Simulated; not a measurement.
**ClFH₃SiSn radical: a few steps of dynamics**

What does ClFH₃SiSn radical do in its first 25 fs at constant energy, with the temperature set to 500 K?

Computed with an electronic-structure code, Gaussian basis. Level: PBE/def2-SVP with D3(BJ) dispersion.

1 further run of the same task is left out (for a known fault of the program). Runs told in other sessions of the task aren't counted.

## Step 1: The relaxed structure

An earlier PBE0-D4 in a triple-zeta def2 set relaxation fixed the geometry. Sn takes the def2 core potential; no spin-orbit term is included.

SMILES `[F][Sn]([SiH3])[Cl]`, 7 atoms, charge 0, spin multiplicity 2.

Atoms are counted from 1 here; the program's logs count them from 0.

Bond lengths: F1–Sn2 1.934 Å, Sn2–Si3 2.653 Å, Sn2–Cl4 2.350 Å, Si3–H5 1.483 Å, Si3–H6 1.483 Å, Si3–H7 1.483 Å. Angles: F1–Sn2–Si3 103.6°, F1–Sn2–Cl4 101.6°, Si3–Sn2–Cl4 105.8°, Sn2–Si3–H5 108.2°, Sn2–Si3–H6 107.2°, Sn2–Si3–H7 106.4°, H5–Si3–H6 111.8°, H5–Si3–H7 111.9°, H6–Si3–H7 111.1°.

## Step 2: Dynamics

The input, in.yaml:

```yaml
crystal:
  periodic: [false, false, false]
  atoms:
    - {symbol: F, position_ang: [-0.220531, -2.543762, 0.730516]}
    - {symbol: Sn, position_ang: [-1.209733, -0.899379, 0.489276]}
    - {symbol: Si, position_ang: [0.687275, 0.920720, 0.129714]}
    - {symbol: Cl, position_ang: [-2.180793, -1.235834, -1.623574]}
    - {symbol: H, position_ang: [1.580186, 0.449747, -0.956349]}
    - {symbol: H, position_ang: [1.410067, 1.059731, 1.416710]}
    - {symbol: H, position_ang: [-0.005172, 2.180877, -0.231994]}
basis:
  gaussian: {orbitals: def2-SVP}
magnetization: {spin_polarized: false, initial_magnetization: 1}
hamiltonian: {xc: {name: PBE}, dispersion: d3bj}
md: {timestep: 0.5 fs, n_steps: 50, ensemble: nve, temperature: 500, initial_velocities: maxwell_boltzmann, seed: 450}
```

Started as:

```sh
$ dft run in.yaml --threads 4 --pin off --events-out ev --progress --plain --max-ram 10444MiB
```

What it wrote:

```text
Functional definition: PBE
  name "PBE"
  cite "Perdew, Burke & Ernzerhof, Phys. Rev. Lett. 77, 3865 (1996) doi:10.1103/PhysRevLett.77.3865"
  parent pbe
  parameter kappa = 0.804
  parameter beta = 0.06672455060314922
  exchange = pbe_x(kappa = kappa, mu = beta*pi^2/3)
  correlation = pbe_c(beta = beta)
1004 factors; their error is unknown
mean field evaluation 1: about -28974.8168 eV, gradient 4.1e1 eV
mean field evaluation 2: about -28905.5412 eV, gradient 1.8e2 eV
mean field evaluation 4: about -28977.5232 eV, gradient 1.5e1 eV
mean field evaluation 8: about -28978.2426 eV, gradient 6.9e-2 eV
mean field evaluation 16: about -28978.1906 eV, gradient 3.1e-5 eV
mean field -28978.19061246 eV, -1064.9288628847 hartree, gradient 3.1e-5 eV, S^2 0.750000; 0 other end points of the search recorded, 0 dependent functions left out
the calculation of the forces begins
reference -28978.19064990 eV, -1064.9288642607 hartree; 33, 32 occupied and 58, 59 virtual orbitals, 1004 factors
md step     0: t =     0.00 fs  T =   500.0 K  F+E_penalty+E_count = -28978.35874071 eV  E_kin = 0.323150 eV  conserved = -28978.03559072 eV  (36 SCF iters)
these checks for a lower state are left out or cut short: starts, cluster_reference, orbital_swaps, neighbouring_geometries, increment
1004 factors; their error is unknown
mean field -28978.18394493 eV, -1064.9286178577 hartree, gradient 2.6e-5 eV, S^2 0.750000; 0 other end points of the search recorded, 0 dependent functions left out
the calculation of the forces begins
reference -28978.18398237 eV, -1064.9286192334 hartree; 33, 32 occupied and 58, 59 virtual orbitals, 1004 factors
md step     1: t =     0.50 fs  T =   489.9 K  F+E_penalty+E_count = -28978.35216479 eV  E_kin = 0.316652 eV  conserved = -28978.03551239 eV  (28 SCF iters)
these checks for a lower state are left out or cut short: starts, cluster_reference, orbital_swaps, neighbouring_geometries, increment
1004 factors; their error is unknown
mean field evaluation 32: about -28978.2219 eV, gradient 1.5e-3 eV
mean field -28978.17036461 eV, -1064.9281187902 hartree, gradient 2.6e-5 eV, S^2 0.750000; 0 other end points of the search recorded, 0 dependent functions left out
the calculation of the forces begins
reference -28978.17040204 eV, -1064.9281201657 hartree; 33, 32 occupied and 58, 59 virtual orbitals, 1004 factors
md step     2: t =     1.00 fs  T =   469.3 K  F+E_penalty+E_count = -28978.33867077 eV  E_kin = 0.303332 eV  conserved = -28978.03533854 eV  (30 SCF iters)
[... from here on, the SCF cycles and remarks between the steps are left out ...]
md step     3: t =     1.50 fs  T =   442.4 K  F+E_penalty+E_count = -28978.32103907 eV  E_kin = 0.285935 eV  conserved = -28978.03510395 eV  (30 SCF iters)
md step     4: t =     2.00 fs  T =   414.8 K  F+E_penalty+E_count = -28978.30296150 eV  E_kin = 0.268097 eV  conserved = -28978.03486433 eV  (30 SCF iters)
md step     5: t =     2.50 fs  T =   392.2 K  F+E_penalty+E_count = -28978.28818728 eV  E_kin = 0.253509 eV  conserved = -28978.03467842 eV  (30 SCF iters)
md step     6: t =     3.00 fs  T =   379.1 K  F+E_penalty+E_count = -28978.27961658 eV  E_kin = 0.245025 eV  conserved = -28978.03459181 eV  (31 SCF iters)
md step     7: t =     3.50 fs  T =   377.5 K  F+E_penalty+E_count = -28978.27861131 eV  E_kin = 0.243992 eV  conserved = -28978.03461956 eV  (30 SCF iters)
md step     8: t =     4.00 fs  T =   386.8 K  F+E_penalty+E_count = -28978.28475500 eV  E_kin = 0.250011 eV  conserved = -28978.03474392 eV  (30 SCF iters)
md step     9: t =     4.50 fs  T =   404.1 K  F+E_penalty+E_count = -28978.29611462 eV  E_kin = 0.261192 eV  conserved = -28978.03492256 eV  (31 SCF iters)
md step    10: t =     5.00 fs  T =   425.1 K  F+E_penalty+E_count = -28978.30987613 eV  E_kin = 0.274770 eV  conserved = -28978.03510614 eV  (31 SCF iters)
md step    11: t =     5.50 fs  T =   445.4 K  F+E_penalty+E_count = -28978.32309959 eV  E_kin = 0.287845 eV  conserved = -28978.03525455 eV  (31 SCF iters)
md step    12: t =     6.00 fs  T =   461.1 K  F+E_penalty+E_count = -28978.33334836 eV  E_kin = 0.298002 eV  conserved = -28978.03534616 eV  (31 SCF iters)
md step    13: t =     6.50 fs  T =   469.9 K  F+E_penalty+E_count = -28978.33904912 eV  E_kin = 0.303671 eV  conserved = -28978.03537807 eV  (31 SCF iters)
md step    14: t =     7.00 fs  T =   470.7 K  F+E_penalty+E_count = -28978.33956875 eV  E_kin = 0.304209 eV  conserved = -28978.03535939 eV  (31 SCF iters)
md step    15: t =     7.50 fs  T =   463.8 K  F+E_penalty+E_count = -28978.33509071 eV  E_kin = 0.299786 eV  conserved = -28978.03530513 eV  (31 SCF iters)
md step    16: t =     8.00 fs  T =   450.5 K  F+E_penalty+E_count = -28978.32639602 eV  E_kin = 0.291167 eV  conserved = -28978.03522902 eV  (31 SCF iters)
md step    17: t =     8.50 fs  T =   432.5 K  F+E_penalty+E_count = -28978.31464846 eV  E_kin = 0.279506 eV  conserved = -28978.03514207 eV  (31 SCF iters)
md step    18: t =     9.00 fs  T =   411.9 K  F+E_penalty+E_count = -28978.30122913 eV  E_kin = 0.266181 eV  conserved = -28978.03504859 eV  (31 SCF iters)
md step    19: t =     9.50 fs  T =   391.0 K  F+E_penalty+E_count = -28978.28764248 eV  E_kin = 0.252689 eV  conserved = -28978.03495317 eV  (30 SCF iters)
md step    20: t =    10.00 fs  T =   372.3 K  F+E_penalty+E_count = -28978.27544712 eV  E_kin = 0.240588 eV  conserved = -28978.03485866 eV  (31 SCF iters)
md step    21: t =    10.50 fs  T =   358.1 K  F+E_penalty+E_count = -28978.26618297 eV  E_kin = 0.231410 eV  conserved = -28978.03477266 eV  (32 SCF iters)
md step    22: t =    11.00 fs  T =   350.5 K  F+E_penalty+E_count = -28978.26123635 eV  E_kin = 0.226528 eV  conserved = -28978.03470845 eV  (32 SCF iters)
md step    23: t =    11.50 fs  T =   351.1 K  F+E_penalty+E_count = -28978.26162697 eV  E_kin = 0.226944 eV  conserved = -28978.03468319 eV  (39 SCF iters)
md step    24: t =    12.00 fs  T =   360.6 K  F+E_penalty+E_count = -28978.26774218 eV  E_kin = 0.233029 eV  conserved = -28978.03471367 eV  (32 SCF iters)
md step    25: t =    12.50 fs  T =   378.0 K  F+E_penalty+E_count = -28978.27908949 eV  E_kin = 0.244281 eV  conserved = -28978.03480832 eV  (31 SCF iters)
md step    26: t =    13.00 fs  T =   401.1 K  F+E_penalty+E_count = -28978.29417366 eV  E_kin = 0.259211 eV  conserved = -28978.03496271 eV  (32 SCF iters)
md step    27: t =    13.50 fs  T =   426.2 K  F+E_penalty+E_count = -28978.31058349 eV  E_kin = 0.275427 eV  conserved = -28978.03515607 eV  (32 SCF iters)
md step    28: t =    14.00 fs  T =   448.7 K  F+E_penalty+E_count = -28978.32532748 eV  E_kin = 0.289974 eV  conserved = -28978.03535332 eV  (30 SCF iters)
md step    29: t =    14.50 fs  T =   464.0 K  F+E_penalty+E_count = -28978.33538009 eV  E_kin = 0.299867 eV  conserved = -28978.03551327 eV  (31 SCF iters)
md step    30: t =    15.00 fs  T =   468.4 K  F+E_penalty+E_count = -28978.33832540 eV  E_kin = 0.302729 eV  conserved = -28978.03559648 eV  (31 SCF iters)
md step    31: t =    15.50 fs  T =   460.1 K  F+E_penalty+E_count = -28978.33295697 eV  E_kin = 0.297379 eV  conserved = -28978.03557784 eV  (31 SCF iters)
md step    32: t =    16.00 fs  T =   439.8 K  F+E_penalty+E_count = -28978.31966797 eV  E_kin = 0.284217 eV  conserved = -28978.03545146 eV  (31 SCF iters)
md step    33: t =    16.50 fs  T =   410.5 K  F+E_penalty+E_count = -28978.30051617 eV  E_kin = 0.265277 eV  conserved = -28978.03523922 eV  (31 SCF iters)
md step    34: t =    17.00 fs  T =   377.4 K  F+E_penalty+E_count = -28978.27887979 eV  E_kin = 0.243894 eV  conserved = -28978.03498586 eV  (31 SCF iters)
md step    35: t =    17.50 fs  T =   346.6 K  F+E_penalty+E_count = -28978.25874510 eV  E_kin = 0.223993 eV  conserved = -28978.03475227 eV  (32 SCF iters)
md step    36: t =    18.00 fs  T =   323.6 K  F+E_penalty+E_count = -28978.24376757 eV  E_kin = 0.209171 eV  conserved = -28978.03459656 eV  (32 SCF iters)
md step    37: t =    18.50 fs  T =   312.3 K  F+E_penalty+E_count = -28978.23637716 eV  E_kin = 0.201821 eV  conserved = -28978.03455610 eV  (32 SCF iters)
md step    38: t =    19.00 fs  T =   313.4 K  F+E_penalty+E_count = -28978.23721009 eV  E_kin = 0.202576 eV  conserved = -28978.03463362 eV  (32 SCF iters)
md step    39: t =    19.50 fs  T =   325.3 K  F+E_penalty+E_count = -28978.24505886 eV  E_kin = 0.210260 eV  conserved = -28978.03479841 eV  (32 SCF iters)
md step    40: t =    20.00 fs  T =   344.0 K  F+E_penalty+E_count = -28978.25732961 eV  E_kin = 0.222330 eV  conserved = -28978.03500010 eV  (32 SCF iters)
md step    41: t =    20.50 fs  T =   364.6 K  F+E_penalty+E_count = -28978.27080798 eV  E_kin = 0.235621 eV  conserved = -28978.03518744 eV  (32 SCF iters)
md step    42: t =    21.00 fs  T =   382.4 K  F+E_penalty+E_count = -28978.28245076 eV  E_kin = 0.247127 eV  conserved = -28978.03532377 eV  (31 SCF iters)
md step    43: t =    21.50 fs  T =   393.9 K  F+E_penalty+E_count = -28978.28996907 eV  E_kin = 0.254576 eV  conserved = -28978.03539323 eV  (31 SCF iters)
md step    44: t =    22.00 fs  T =   397.2 K  F+E_penalty+E_count = -28978.29210168 eV  E_kin = 0.256702 eV  conserved = -28978.03539959 eV  (31 SCF iters)
md step    45: t =    22.50 fs  T =   391.8 K  F+E_penalty+E_count = -28978.28859925 eV  E_kin = 0.253245 eV  conserved = -28978.03535457 eV  (31 SCF iters)
md step    46: t =    23.00 fs  T =   378.7 K  F+E_penalty+E_count = -28978.28003919 eV  E_kin = 0.244763 eV  conserved = -28978.03527654 eV  (31 SCF iters)
md step    47: t =    23.50 fs  T =   359.6 K  F+E_penalty+E_count = -28978.26756487 eV  E_kin = 0.232384 eV  conserved = -28978.03518063 eV  (31 SCF iters)
md step    48: t =    24.00 fs  T =   336.6 K  F+E_penalty+E_count = -28978.25265275 eV  E_kin = 0.217576 eV  conserved = -28978.03507704 eV  (51 SCF iters)
md step    49: t =    24.50 fs  T =   312.5 K  F+E_penalty+E_count = -28978.23694091 eV  E_kin = 0.201969 eV  conserved = -28978.03497187 eV  (31 SCF iters)
these checks for a lower state are left out or cut short: starts, cluster_reference, orbital_swaps, neighbouring_geometries, increment
1004 factors; their error is unknown
mean field -28978.05451055 eV, -1064.9238612319 hartree, gradient 1.2e-5 eV, S^2 0.750000; 0 other end points of the search recorded, 0 dependent functions left out
the calculation of the forces begins
reference -28978.05454789 eV, -1064.9238626040 hartree; 33, 32 occupied and 58, 59 virtual orbitals, 1004 factors
1004 factors; their error is unknown
mean field evaluation 448: about -28978.0545 eV, gradient 3.7e-4 eV
mean field -28978.05451055 eV, -1064.9238612319 hartree, gradient 1.2e-5 eV, S^2 0.750000; 2 other end points of the search recorded, 0 dependent functions left out
the calculation of the forces begins
reference -28978.05454789 eV, -1064.9238626040 hartree; 33, 32 occupied and 58, 59 virtual orbitals, 1004 factors
md step    50: t =    25.00 fs  T =   289.7 K  F+E_penalty+E_count = -28978.22211729 eV  E_kin = 0.187247 eV  conserved = -28978.03487031 eV  (51 SCF iters)
Total energy: -28978.22215463 eV, -1064.9300220382 hartree
Atom 0 at    -0.235894    -2.670274     0.666714 Å, force    -0.418423     0.872680     0.090307 eV/Å
Atom 1 at    -1.231737    -0.904102     0.550478 Å, force     0.479269    -0.947120    -0.250075 eV/Å
Atom 2 at     0.695995     0.972302     0.040365 Å, force    -0.434005     1.175042    -0.168505 eV/Å
Atom 3 at    -2.103599    -1.201288    -1.700925 Å, force     0.082342     0.183102     0.303323 eV/Å
Atom 4 at     1.315774     0.393877    -1.179077 Å, force     0.268686    -0.198000    -0.182005 eV/Å
Atom 5 at     1.760214     1.382083     1.087501 Å, force    -0.615946    -0.255008    -0.373406 eV/Å
Atom 6 at    -0.167692     2.202975    -0.475395 Å, force     0.638076    -0.830696     0.580362 eV/Å
Dipole moment:     0.093671     0.673827     0.435166 e Å
```

Run time: 44 s. Hardware: 4 threads of Intel Xeon Platinum 8488C, shared host.

## Step 3: The trajectory

Every 4 steps, with energies from the start:

| time (fs) | T (K) | potential (meV) | conserved (meV) | Si3–H7 (Å) |
| --- | --- | --- | --- | --- |
| 0.0 | 500 | 0.0 | 0.00 | 1.483 |
| 2.0 | 415 | 55.8 | 0.73 | 1.432 |
| 4.0 | 387 | 74.0 | 0.85 | 1.433 |
| 6.0 | 461 | 25.4 | 0.24 | 1.486 |
| 8.0 | 451 | 32.3 | 0.36 | 1.551 |
| 10.0 | 372 | 83.3 | 0.73 | 1.589 |
| 12.0 | 361 | 91.0 | 0.88 | 1.580 |
| 14.0 | 449 | 33.4 | 0.24 | 1.528 |
| 16.0 | 440 | 39.1 | 0.14 | 1.461 |
| 18.0 | 324 | 115.0 | 0.99 | 1.424 |
| 20.0 | 344 | 101.4 | 0.59 | 1.446 |
| 22.0 | 397 | 66.6 | 0.19 | 1.510 |
| 24.0 | 337 | 106.1 | 0.51 | 1.571 |

Positions (Å) and forces (eV/Å) at 25.0 fs:

```xyz
7

F    -0.236   -2.670    0.667   -0.418    0.873    0.090
Sn   -1.232   -0.904    0.550    0.479   -0.947   -0.250
Si    0.696    0.972    0.040   -0.434    1.175   -0.169
Cl   -2.104   -1.201   -1.701    0.082    0.183    0.303
H     1.316    0.394   -1.179    0.269   -0.198   -0.182
H     1.760    1.382    1.088   -0.616   -0.255   -0.373
H    -0.168    2.203   -0.475    0.638   -0.831    0.580
```

## Step 4: Outcome

```
                              quantity                          value
                                length             50 steps of 0.5 fs
     temperature, first and last frame                     500, 290 K
              temperature, second half  mean 379 K, from 290 to 468 K
                swing of the potential                        137 meV
largest change of the conserved energy                       1.04 meV
                       range of Si3–H7               1.424 to 1.591 Å
```

In words: The conserved energy moves by 1.04 meV, 0.8 % of the potential's swing, so the step is short enough for this stretch. Si3–H7 swings most, by 0.17 Å; no bond breaks. A run of 25 fs gives no averages.
